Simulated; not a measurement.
# O on a Mg(100) slab cut from the P6_3/mmc phase: a line through a two-coordinate scan

Aim: follow the energy of O on a Mg(100) slab cut from the P6_3/mmc phase (4 atoms of substrate and one adsorbate in a 1 × 1 cell) along one coordinate, height of O5 above the plane of Mg4, with the other held at position of O5 along the diagonal of the surface cell, from above Mg4 = 0.00 Å.

Computed with an electronic-structure code (DFT LDA, scalar-relativistic, plane waves, PAW, unless a step's input says otherwise).

**1. Starting point**

Symmetry: Pmm2, No. 25, orthorhombic system. The conventional cell has a = 3.147 Å, b = 5.039 Å, c = 20.585 Å, α = 90.00°, β = 90.00°, γ = 90.00°. Around Mg (site symmetry mm2) lie 8 Mg at 3.11 to 3.22 Å. Mg (site symmetry mm2) is surrounded by 10 Mg at 3.10 to 3.15 Å. Mg (site symmetry mm2) is surrounded by 10 Mg at 3.07 to 3.22 Å. Mg (site symmetry mm2) has 1 O at 1.47 Å as nearest neighbours. O (site symmetry mm2) is surrounded by 1 Mg at 1.47 Å.

Coordinates:

```xyz
5
Lattice="3.1466 0.0000 0.0000 0.0000 5.0389 0.0000 0.0000 0.0000 20.5846" Properties=species:S:1:pos:R:3 pbc="T T T"
Mg    0.0000    3.7792    4.0000
Mg    1.5733    1.2597    4.9083
Mg    1.5733    3.7792    6.8054
Mg    0.0000    1.2597    7.5846
O     0.0000    1.2597    9.0546
```

This is the geometry of the first run shown, built on a cell relaxed beforehand with the same method.

**2. The scan**

Atoms count from 1 in the order of the input.

O is moved along a line over the surface and along the normal, above a rigid substrate.

- position of O5 along the diagonal of the surface cell, from above Mg4: 8 values from 0.00 to 5.20 Å, periodic
- height of O5 above the plane of Mg4: 8 values from 0.71 to 3.83 Å

Nothing else is relaxed. Points are written as (first, second).

**3. The run at (0.00 Å, 1.47 Å)**

A dipole layer in the vacuum cancels the field that periodic copies would set up if the slab's two faces differ.

input.yaml reads:

```yaml
crystal:
  lattice:
    - [3.1466128697, 0.0, 0.0]
    - [0.0, 5.0388886589, 0.0]
    - [0.0, 0.0, 20.5846139733]
  atoms:
    - { symbol: Mg, position: [0.0, 0.75, 0.1943198937] }
    - { symbol: Mg, position: [0.5, 0.25, 0.2384474589] }
    - { symbol: Mg, position: [0.5, 0.75, 0.3306067122] }
    - { symbol: Mg, position: [0.0, 0.25, 0.3684603453] }
    - { symbol: O, position: [0.0, 0.25, 0.4398729063] }
basis:
  ecutwfc: 420
kpoints:
  mp_grid: { grid: [8, 5, 1] }
hamiltonian:
  xc: lda
scf:
  occupations: { method: gaussian, width: 0.1 }
output:
  forces: true
  eigenvalues: true
efield:
  axis: 3
  dipole_correction: true
  ramp_width: 0.04
```

On the command line:

```bash
> dft run input.yaml --threads 1 --pin off --max-ram 3072MiB --backend cpu --events-out ev --progress --plain --runs-dir out
```

Log, shortened:

```text
Warning: RAYON_NUM_THREADS=1 ignored (pool sized by the plan → 1); use --threads N
[...]
Pseudopotentials: kind: paw
Pseudopotential: Mg, paw, valence charge 10, recommended cutoff 420 eV (normal), Mg.paw
Pseudopotential: O, paw, valence charge 6, recommended cutoff 420 eV (normal), O.paw
Functional definition: SPW92
[...]
Crystal: 5 atoms, lattice volume = 326.378 Å³
Basis set: ecut = 420 eV, 6387 PW (Γ)
Bands: 28, of which v1, the nominal top of the filled ones, is band 23 counted from 1 (22 counted from 0)
Symmetry: 4 space group operations
Space group: Pmm2 (ITA 25), of the structure as read, at distance tolerance 6.9e-5 Å
k-points: 15 of 40
[...]
SCF iter   1: F=—  HF=-8155.227044 eV  |F-HF|=—  |Δ(HF+E_count)|=         —  Δρ=1.43e-2  dr2=1.24e0  ethr=1.77e-3  p=-0.458 e·Å  D=-2.54e-1 V/Å  ΔV_dip=5.22 eV  dr2_dipole=2.11e-1  V_vac-E_F(+/−)=8.71/3.48 eV  ⟨swp⟩=12.2  Hψ=2535  notcnv=0
[...]
SCF iter  10: F=-8155.158954 eV  HF=-8155.158954 eV  |F-HF|=1.31e-8  |Δ(HF+E_count)|=   1.22e-7  Δρ=1.45e-6  dr2=9.13e-9  ethr=2.17e-10  p=-0.469 e·Å  D=-2.60e-1 V/Å  ΔV_dip=5.36 eV  dr2_dipole=1.71e-9  V_vac-E_F(+/−)=9.00/3.64 eV  ⟨swp⟩=9.3  Hψ=1824  notcnv=0
[...]
SCF converged after 10 iterations
Free energy (F): -8155.158954 eV
[...]
E sigma→0 (E₀):  -8155.147484 eV
Entropy (-TS):   -0.022940 eV (-4.588 meV/atom)
Fermi energy:    -2.947919 eV
Dipole field:    D = -0.260214 V/Å  (p = -0.469342 e·Å, saw-weighted, corrected)
Work function:   Φ+ = 9.0005 eV   Φ− = 3.6441 eV
Levels:          The Fermi level and band energies are counted from a zero that moves with the ramp; work functions are not
[...]
--- Forces (eV/Å), atoms counted from 1 ---
  atom   1  Mg     0.00000000     0.00000000     0.26432432
  atom   2  Mg     0.00000000     0.00000000    -0.15482686
  atom   3  Mg     0.00000000     0.00000000     0.27110376
  atom   4  Mg     0.00000000     0.00000000   -14.37050233
  atom   5  O      0.00000000     0.00000000    13.99030410
[...]
--- Band table (eV; the first three rows and the last of 15) ---
[...]
```

Run time: 10 s. Hardware: 1 thread of Arm Neoverse V2, shared host; peak memory 0.47 GiB.

From the log: work function 9.00 eV (top face), 3.64 eV (bottom face); dipole along +c -0.469 e·Å per cell.

**4. Grid point (0.00 Å, 2.23 Å)**

Changes to input.yaml since step 3:

```diff
@@ -10,3 +10,3 @@
     - { symbol: Mg, position: [0.0, 0.25, 0.3684603453] }
-    - { symbol: O, position: [0.0, 0.25, 0.4398729063] }
+    - { symbol: O, position: [0.0, 0.25, 0.4767936861] }
 basis:
@@ -22,2 +22,6 @@
   eigenvalues: true
+  write_density: true
+  write_potential: true
+  elf: true
+  volumetric_format: npy
 efield:
```

On the command line:

```bash
> dft run input.yaml --threads 1 --pin off --max-ram 3072MiB --backend cpu --events-out ev --progress --plain --runs-dir out
```

Log, shortened:

```text
Warning: RAYON_NUM_THREADS=1 ignored (pool sized by the plan → 1); use --threads N
[...]
Pseudopotentials: kind: paw
Pseudopotential: Mg, paw, valence charge 10, recommended cutoff 420 eV (normal), Mg.paw
Pseudopotential: O, paw, valence charge 6, recommended cutoff 420 eV (normal), O.paw
Functional definition: SPW92
[...]
Crystal: 5 atoms, lattice volume = 326.378 Å³
Basis set: ecut = 420 eV, 6387 PW (Γ)
Bands: 28, of which v1, the nominal top of the filled ones, is band 23 counted from 1 (22 counted from 0)
Symmetry: 4 space group operations
Space group: Pmm2 (ITA 25), of the structure as read, at distance tolerance 6.9e-5 Å
k-points: 15 of 40
[...]
SCF iter   1: F=—  HF=-8156.357778 eV  |F-HF|=—  |Δ(HF+E_count)|=         —  Δρ=4.33e-2  dr2=2.08e1  ethr=1.77e-3  p=-0.518 e·Å  D=-2.87e-1 V/Å  ΔV_dip=5.92 eV  dr2_dipole=6.52e0  V_vac-E_F(+/−)=9.00/3.08 eV  ⟨swp⟩=12.3  Hψ=2541  notcnv=0
[...]
SCF iter  10: F=-8155.883948 eV  HF=-8155.883948 eV  |F-HF|=5.58e-9  |Δ(HF+E_count)|=   4.06e-9  Δρ=3.02e-6  dr2=3.95e-8  ethr=2.17e-10  p=-0.491 e·Å  D=-2.72e-1 V/Å  ΔV_dip=5.61 eV  dr2_dipole=6.26e-10  V_vac-E_F(+/−)=9.09/3.49 eV  ⟨swp⟩=14.9  Hψ=3440  notcnv=0
[...]
WARN: The output density's exchange-correlation potential varies sharply where the density is thin. Do not read a vacuum level from v_tot or v_xc, or from such a field of the output density. On a cell that repeats whose density bears no net charge and no dipole along the vacuum's axis use [...]
SCF converged after 10 iterations
Free energy (F): -8155.883948 eV
[...]
E sigma→0 (E₀):  -8155.867810 eV
Entropy (-TS):   -0.032275 eV (-6.455 meV/atom)
Fermi energy:    -2.885184 eV
Dipole field:    D = -0.272290 V/Å  (p = -0.491123 e·Å, saw-weighted, corrected)
Work function:   Φ+ = 9.0924 eV   Φ− = 3.4874 eV
Levels:          The Fermi level and band energies are counted from a zero that moves with the ramp; work functions are not
[...]
--- Forces (eV/Å), atoms counted from 1 ---
  atom   1  Mg     0.00000000     0.00000000     0.26022896
  atom   2  Mg     0.00000000     0.00000000    -0.00205559
  atom   3  Mg     0.00000000     0.00000000     0.06237943
  atom   4  Mg     0.00000000     0.00000000     2.58785313
  atom   5  O      0.00000000     0.00000000    -2.90886083
[...]
--- Band table (eV; the first three rows and the last of 15) ---
[...]
```

It took 15 s on 1 thread of Arm Neoverse V2, shared host; peak memory 0.49 GiB.

This gives work function 9.09 eV (top face), 3.49 eV (bottom face); dipole along +c -0.491 e·Å per cell.

Density in the ac plane at y = 0.250 (fractional), which holds Mg and O.

Ten even steps from ' ' (0.00 e/Å³) to '@' (18.83 e/Å³):
```
            
            
            
            
            
            
            
            
            
..          
..          
            
++          
            
    ..@@..  
            
            
            
            
            
```
Columns run along a and rows up along c, over one cell in 6 and 20 even steps from the bottom left corner. Atoms in the plane (fractional): Mg at (0.50, 0.24), Mg at (0.00, 0.37), O at (0.00, 0.48).

ELF in the same plane.

Ten even steps from ' ' (0.00) to '@' (0.85):
```
            
            
            
            
            
            
            
            
--..      ..
@@@@==  ==@@
@@%%--  --%%
--....::....
==--::%%::--
==++++++++++
**..==--==..
##++  ..  ++
------------
            
            
            
```
Columns run along a and rows up along c, over one cell in 6 and 20 even steps from the bottom left corner. Atoms in the plane (fractional): Mg at (0.50, 0.24), Mg at (0.00, 0.37), O at (0.00, 0.48).

Both are smooth fields of the valence electrons: close to the nuclei they are not physical.

The highest ELF values outside the cores: 0.88 beside O, off the lines to its neighbours, 0.6 Å from O; 0.84 in the shell around O, 0.6 Å from O; 0.82 between the atoms, 1.7 Å from Mg.

**5. Grid point (0.00 Å, 2.63 Å)**

Changes to input.yaml since step 4:

```diff
@@ -10,3 +10,3 @@
     - { symbol: Mg, position: [0.0, 0.25, 0.3684603453] }
-    - { symbol: O, position: [0.0, 0.25, 0.4767936861] }
+    - { symbol: O, position: [0.0, 0.25, 0.4962256755] }
 basis:
@@ -22,6 +22,2 @@
   eigenvalues: true
-  write_density: true
-  write_potential: true
-  elf: true
-  volumetric_format: npy
 efield:
```

On the command line:

```bash
> dft run input.yaml --threads 1 --pin off --max-ram 3072MiB --backend cpu --events-out ev --progress --plain --runs-dir out
```

Log, shortened:

```text
Warning: RAYON_NUM_THREADS=1 ignored (pool sized by the plan → 1); use --threads N
[...]
Pseudopotentials: kind: paw
Pseudopotential: Mg, paw, valence charge 10, recommended cutoff 420 eV (normal), Mg.paw
Pseudopotential: O, paw, valence charge 6, recommended cutoff 420 eV (normal), O.paw
Functional definition: SPW92
[...]
Crystal: 5 atoms, lattice volume = 326.378 Å³
Basis set: ecut = 420 eV, 6387 PW (Γ)
Bands: 28, of which v1, the nominal top of the filled ones, is band 23 counted from 1 (22 counted from 0)
Symmetry: 4 space group operations
Space group: Pmm2 (ITA 25), of the structure as read, at distance tolerance 6.9e-5 Å
k-points: 15 of 40
[...]
SCF iter   1: F=—  HF=-8155.537165 eV  |F-HF|=—  |Δ(HF+E_count)|=         —  Δρ=5.59e-2  dr2=3.42e1  ethr=1.77e-3  p=-0.537 e·Å  D=-2.98e-1 V/Å  ΔV_dip=6.13 eV  dr2_dipole=1.18e1  V_vac-E_F(+/−)=9.10/2.98 eV  ⟨swp⟩=11.9  Hψ=2569  notcnv=0
[...]
SCF iter  11: F=-8154.801748 eV  HF=-8154.801748 eV  |F-HF|=1.52e-8  |Δ(HF+E_count)|=   1.20e-7  Δρ=2.99e-6  dr2=3.59e-8  ethr=2.17e-10  p=-0.486 e·Å  D=-2.70e-1 V/Å  ΔV_dip=5.55 eV  dr2_dipole=5.90e-10  V_vac-E_F(+/−)=9.09/3.54 eV  ⟨swp⟩=9.0  Hψ=1829  notcnv=0
[...]
SCF converged after 11 iterations
Free energy (F): -8154.801748 eV
[...]
E sigma→0 (E₀):  -8154.781598 eV
Entropy (-TS):   -0.040299 eV (-8.060 meV/atom)
Fermi energy:    -2.878175 eV
Dipole field:    D = -0.269616 V/Å  (p = -0.486301 e·Å, saw-weighted, corrected)
Work function:   Φ+ = 9.0896 eV   Φ− = 3.5396 eV
Levels:          The Fermi level and band energies are counted from a zero that moves with the ramp; work functions are not
[...]
--- Forces (eV/Å), atoms counted from 1 ---
  atom   1  Mg     0.00000000     0.00000000     0.24999702
  atom   2  Mg     0.00000000     0.00000000     0.01764805
  atom   3  Mg     0.00000000     0.00000000    -0.01487491
  atom   4  Mg     0.00000000     0.00000000     2.12114669
  atom   5  O      0.00000000     0.00000000    -2.37374196
[...]
--- Band table (eV; the first three rows and the last of 15) ---
[...]
```

It took 10 s on 1 thread of Arm Neoverse V2, shared host; peak memory 0.47 GiB.

Read from this run: work function 9.09 eV (top face), 3.54 eV (bottom face); dipole along +c -0.486 e·Å per cell.

**6. The run at (0.00 Å, 3.13 Å)**

Changes to input.yaml since step 5:

```diff
@@ -10,3 +10,3 @@
     - { symbol: Mg, position: [0.0, 0.25, 0.3684603453] }
-    - { symbol: O, position: [0.0, 0.25, 0.4962256755] }
+    - { symbol: O, position: [0.0, 0.25, 0.5205156622] }
 basis:
```

On the command line:

```bash
> dft run input.yaml --threads 1 --pin off --max-ram 3072MiB --backend cpu --events-out ev --progress --plain --runs-dir out
```

Log, shortened:

```text
Warning: RAYON_NUM_THREADS=1 ignored (pool sized by the plan → 1); use --threads N
[...]
Pseudopotentials: kind: paw
Pseudopotential: Mg, paw, valence charge 10, recommended cutoff 420 eV (normal), Mg.paw
Pseudopotential: O, paw, valence charge 6, recommended cutoff 420 eV (normal), O.paw
Functional definition: SPW92
[...]
Crystal: 5 atoms, lattice volume = 326.378 Å³
Basis set: ecut = 420 eV, 6387 PW (Γ)
Bands: 28, of which v1, the nominal top of the filled ones, is band 23 counted from 1 (22 counted from 0)
Symmetry: 4 space group operations
Space group: Pmm2 (ITA 25), of the structure as read, at distance tolerance 6.9e-5 Å
k-points: 15 of 40
[...]
SCF iter   1: F=—  HF=-8154.867367 eV  |F-HF|=—  |Δ(HF+E_count)|=         —  Δρ=6.63e-2  dr2=5.61e1  ethr=1.77e-3  p=-0.547 e·Å  D=-3.03e-1 V/Å  ΔV_dip=6.24 eV  dr2_dipole=2.23e1  V_vac-E_F(+/−)=9.13/2.89 eV  ⟨swp⟩=11.7  Hψ=2535  notcnv=0
[...]
SCF iter  14: F=-8153.857973 eV  HF=-8153.857973 eV  |F-HF|=1.59e-8  |Δ(HF+E_count)|=  2.25e-10  Δρ=1.50e-6  dr2=1.75e-8  ethr=2.17e-10  p=-0.480 e·Å  D=-2.66e-1 V/Å  ΔV_dip=5.48 eV  dr2_dipole=2.64e-9  V_vac-E_F(+/−)=9.15/3.66 eV  ⟨swp⟩=6.7  Hψ=1667  notcnv=0
[...]
SCF converged after 14 iterations
Free energy (F): -8153.857973 eV
[...]
E sigma→0 (E₀):  -8153.832987 eV
Entropy (-TS):   -0.049973 eV (-9.995 meV/atom)
Fermi energy:    -2.924702 eV
Dipole field:    D = -0.266320 V/Å  (p = -0.480356 e·Å, saw-weighted, corrected)
Work function:   Φ+ = 9.1472 eV   Φ− = 3.6651 eV
Levels:          The Fermi level and band energies are counted from a zero that moves with the ramp; work functions are not
[...]
--- Forces (eV/Å), atoms counted from 1 ---
  atom   1  Mg     0.00000000     0.00000000     0.22431169
  atom   2  Mg     0.00000000     0.00000000    -0.01287256
  atom   3  Mg     0.00000000     0.00000000    -0.05316095
  atom   4  Mg     0.00000000     0.00000000     1.27485306
  atom   5  O      0.00000000     0.00000000    -1.43320744
[...]
--- Band table (eV; the first three rows and the last of 15) ---
[...]
```

It took 12 s on 1 thread of Arm Neoverse V2, shared host; peak memory 0.47 GiB.

Read from this run: work function 9.15 eV (top face), 3.67 eV (bottom face); dipole along +c -0.480 e·Å per cell.

**7. The run at (0.00 Å, 3.83 Å)**

Changes to input.yaml since step 6:

```diff
@@ -10,3 +10,3 @@
     - { symbol: Mg, position: [0.0, 0.25, 0.3684603453] }
-    - { symbol: O, position: [0.0, 0.25, 0.5205156622] }
+    - { symbol: O, position: [0.0, 0.25, 0.5545216436] }
 basis:
```

On the command line:

```bash
> dft run input.yaml --threads 1 --pin off --max-ram 3072MiB --backend cpu --events-out ev --progress --plain --runs-dir out
```

Log, shortened:

```text
Warning: RAYON_NUM_THREADS=1 ignored (pool sized by the plan → 1); use --threads N
[...]
Pseudopotentials: kind: paw
Pseudopotential: Mg, paw, valence charge 10, recommended cutoff 420 eV (normal), Mg.paw
Pseudopotential: O, paw, valence charge 6, recommended cutoff 420 eV (normal), O.paw
Functional definition: SPW92
[...]
Crystal: 5 atoms, lattice volume = 326.378 Å³
Basis set: ecut = 420 eV, 6387 PW (Γ)
Bands: 28, of which v1, the nominal top of the filled ones, is band 23 counted from 1 (22 counted from 0)
Symmetry: 4 space group operations
Space group: Pmm2 (ITA 25), of the structure as read, at distance tolerance 6.9e-5 Å
k-points: 15 of 40
[...]
SCF iter   1: F=—  HF=-8153.951280 eV  |F-HF|=—  |Δ(HF+E_count)|=         —  Δρ=5.51e-2  dr2=5.17e1  ethr=1.77e-3  p=-0.360 e·Å  D=-2.00e-1 V/Å  ΔV_dip=4.11 eV  dr2_dipole=2.27e1  V_vac-E_F(+/−)=8.64/4.53 eV  ⟨swp⟩=11.2  Hψ=2419  notcnv=0
[...]
SCF iter  14: F=-8153.186228 eV  HF=-8153.186228 eV  |F-HF|=7.40e-9  |Δ(HF+E_count)|=   4.08e-8  Δρ=2.39e-6  dr2=2.01e-8  ethr=2.17e-10  p=-0.477 e·Å  D=-2.65e-1 V/Å  ΔV_dip=5.45 eV  dr2_dipole=3.20e-10  V_vac-E_F(+/−)=9.18/3.73 eV  ⟨swp⟩=6.5  Hψ=1861  notcnv=0
[...]
SCF converged after 14 iterations
Free energy (F): -8153.186228 eV
[...]
E sigma→0 (E₀):  -8153.153675 eV
Entropy (-TS):   -0.065106 eV (-13.021 meV/atom)
Fermi energy:    -2.929178 eV
Dipole field:    D = -0.264639 V/Å  (p = -0.477324 e·Å, saw-weighted, corrected)
Work function:   Φ+ = 9.1755 eV   Φ− = 3.7280 eV
Levels:          The Fermi level and band energies are counted from a zero that moves with the ramp; work functions are not
[...]
--- Forces (eV/Å), atoms counted from 1 ---
  atom   1  Mg     0.00000000     0.00000000     0.22807510
  atom   2  Mg     0.00000000     0.00000000    -0.05409972
  atom   3  Mg     0.00000000     0.00000000    -0.07152096
  atom   4  Mg     0.00000000     0.00000000     0.49914245
  atom   5  O      0.00000000     0.00000000    -0.60205221
[...]
--- Band table (eV; the first three rows and the last of 15) ---
[...]
```

Wall time 12 s (1 thread of Arm Neoverse V2, shared host); peak memory 0.47 GiB.

Read from this run: work function 9.18 eV (top face), 3.73 eV (bottom face); dipole along +c -0.477 e·Å per cell.

**8. The line in numbers**

| height of O5 above the plane of Mg4 (Å) | step | energy (eV) | slope (eV per Å) | work function of the top face (eV) | dipole moment (e·Å) |
| --- | --- | --- | --- | --- | --- |
| 1.47 | 3 | 1.6 | −14.0 | 9.001 | −0.469 |
| 1.85 | – | 0.0 | 1.1 | 9.143 | −0.490 |
| 2.23 | 4 | 0.9 | 2.9 | 9.092 | −0.491 |
| 2.63 | 5 | 2.0 | 2.4 | 9.090 | −0.486 |
| 3.13 | 6 | 2.9 | 1.4 | 9.147 | −0.480 |
| 3.83 | 7 | 3.6 | 0.6 | 9.175 | −0.477 |

Energies count from the lowest point of the line. Rows without a step come from runs not printed here or follow by symmetry. Slopes come from the forces (and the stress, where the cell changes), not from differences of energies.

**Reading.** The lowest point of the line is at 1.85 Å. The highest point computed, at 3.83 Å, lies 3.6 eV above the lowest. This is one cut through a surface in two coordinates; the map's lowest point lies off it. The host is rigid and the atom is kept to this plane, so wells and barriers of the map are not those of diffusion. The runs have no spin, so no magnetic state was tried.
